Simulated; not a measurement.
**Molecular dynamics of Na$_{3}$LiP$_{2}$O$_{7}$**

Input file:

```yaml
accuracy: low
crystal:
  lattice:
    - [2.83581, -4.713754, 0.0]
    - [2.83581, 4.713754, 0.0]
    - [0.0, 0.0, 12.669644]
  atoms:
    - { symbol: Na, position: [0.34991, 0.34991, 0.5] }
    - { symbol: Na, position: [0.65009, 0.65009, 0.0] }
    - { symbol: Na, position: [0.047361, 0.702364, 0.618787] }
    - { symbol: Na, position: [0.702364, 0.047361, 0.381213] }
    - { symbol: Na, position: [0.952639, 0.297636, 0.118787] }
    - { symbol: Na, position: [0.297636, 0.952639, 0.881213] }
    - { symbol: Li, position: [0.53732, 0.46268, 0.75] }
    - { symbol: Li, position: [0.46268, 0.53732, 0.25] }
    - { symbol: P, position: [0.690365, 0.028372, 0.648518] }
    - { symbol: P, position: [0.028372, 0.690365, 0.351482] }
    - { symbol: P, position: [0.309635, 0.971628, 0.148518] }
    - { symbol: P, position: [0.971628, 0.309635, 0.851482] }
    - { symbol: O, position: [0.585255, 0.713569, 0.628286] }
    - { symbol: O, position: [0.713569, 0.585255, 0.371714] }
    - { symbol: O, position: [0.414745, 0.286431, 0.128286] }
    - { symbol: O, position: [0.286431, 0.414745, 0.871714] }
    - { symbol: O, position: [0.869015, 0.218028, 0.556943] }
    - { symbol: O, position: [0.218028, 0.869015, 0.443057] }
    - { symbol: O, position: [0.130985, 0.781972, 0.056943] }
    - { symbol: O, position: [0.781972, 0.130985, 0.943057] }
    - { symbol: O, position: [0.455916, 0.094171, 0.68602] }
    - { symbol: O, position: [0.094171, 0.455916, 0.31398] }
    - { symbol: O, position: [0.544084, 0.905829, 0.18602] }
    - { symbol: O, position: [0.905829, 0.544084, 0.81398] }
    - { symbol: O, position: [0.906962, 0.093038, 0.75] }
    - { symbol: O, position: [0.093038, 0.906962, 0.25] }
basis:
  ecutwfc: 420.0
kpoints:
  mp_grid: { grid: [2, 2, 1] }
hamiltonian:
  xc: pbesol
scf:
  occupations: { method: fermi_dirac, width: 0.05 }
  lower_state_search: "off"
md:
  timestep: 1
  n_steps: 130
  ensemble: nvt_langevin
  temperature: 1500.0
  initial_velocities: maxwell_boltzmann
  seed: 843062
  friction: 0.005
```

Run as:

```bash
$ dft run input.yaml --threads 1 --pin off --max-ram 3072MiB --backend cpu --events-out ev --progress --plain --runs-dir out
```

It starts from an unrelaxed structure (largest force component 1.20 eV/Å).

Output, in part (step lines):

```
md step     0: t =     0.00 fs  T =  1442.3 K  F+E_penalty+E_count = -20096.96453897 eV  E_kin = 4.847250 eV  (9 SCF iters)
md step     1: t =     1.00 fs  T =  1412.7 K  F+E_penalty+E_count = -20096.93649399 eV  E_kin = 4.747767 eV  (8 SCF iters)
md step     2: t =     2.00 fs  T =  1345.5 K  F+E_penalty+E_count = -20096.86178853 eV  E_kin = 4.521776 eV  (8 SCF iters)
md step     3: t =     3.00 fs  T =  1331.1 K  F+E_penalty+E_count = -20096.74089164 eV  E_kin = 4.473411 eV  (8 SCF iters)
md step     4: t =     4.00 fs  T =  1208.3 K  F+E_penalty+E_count = -20096.57876885 eV  E_kin = 4.060799 eV  (8 SCF iters)
md step     5: t =     5.00 fs  T =  1159.4 K  F+E_penalty+E_count = -20096.39122956 eV  E_kin = 3.896351 eV  (6 SCF iters)
md step     6: t =     6.00 fs  T =  1118.2 K  F+E_penalty+E_count = -20096.18749256 eV  E_kin = 3.758027 eV  (6 SCF iters)
md step     7: t =     7.00 fs  T =  1052.0 K  F+E_penalty+E_count = -20095.97733178 eV  E_kin = 3.535617 eV  (6 SCF iters)
[... lines left out ...]
md step   130: t =   130.00 fs  T =  1249.7 K  F+E_penalty+E_count = -20094.24928914 eV  E_kin = 4.199774 eV  (8 SCF iters)
```

The steps, from the saved trajectory:

```csv
time (fs),T (K),potential energy less start (eV)
0.0,1442,0.000
4.0,1208,0.386
8.0,969,1.197
12.0,799,1.974
16.0,611,2.542
20.0,581,2.788
24.0,735,2.488
28.0,922,1.885
32.0,1061,1.625
36.0,1010,1.902
40.0,951,2.510
44.0,754,3.209
48.0,713,3.495
52.0,758,3.648
56.0,731,4.127
60.0,792,3.951
64.0,1092,3.143
68.0,1310,2.643
72.0,1347,2.870
76.0,1287,3.242
80.0,1319,3.507
84.0,1276,3.642
88.0,1200,3.712
92.0,1208,3.717
96.0,1351,3.279
100.0,1499,2.600
104.0,1430,2.437
108.0,1227,3.449
112.0,995,4.275
116.0,1052,3.989
120.0,1230,3.356
124.0,1261,2.957
128.0,1310,2.727
```

All steps were run. The mean temperature of the second half is 15 % below the set value. A run of 0.13 ps of so small a system gives no equilibrium averages. Limits of this set-up: coarse k mesh, low accuracy level.

Mean squared displacements from the first frame to the last, about the centre of mass: Na 0.15 Å², Li 0.09 Å², P 0.08 Å², O 0.11 Å².

Last frame:

```xyz
26
Lattice="2.8358 -4.7138 0.0000 2.8358 4.7138 0.0000 0.0000 0.0000 12.6696" Properties=species:S:1:pos:R:3
Na 2.227 -0.481 6.534
Na 3.668 -0.154 0.033
Na 2.202 2.655 8.130
Na 2.376 -3.102 4.730
Na 3.623 -3.144 1.601
Na 3.593 2.650 10.629
Li 3.031 -0.358 9.506
Li 2.941 -0.101 3.496
P 2.055 -3.117 8.178
P 2.051 2.838 5.003
P 3.604 2.825 2.208
P 3.627 -3.316 10.861
O 3.565 0.921 8.125
O 3.660 -1.007 4.910
O 2.079 -0.951 2.092
O 1.869 0.276 10.998
O 2.997 -3.558 7.075
O 3.160 2.753 5.946
O 2.575 2.889 1.057
O 2.804 -3.155 12.096
O 1.839 -1.623 8.566
O 1.689 1.475 4.455
O 4.053 1.310 2.455
O 4.274 -2.028 10.311
O 2.493 -3.741 9.757
O 2.839 3.557 3.524
```

Time of the run: 17 min on 1 thread of Arm Neoverse V1, with other jobs on the host, peak memory 0.7 GiB.
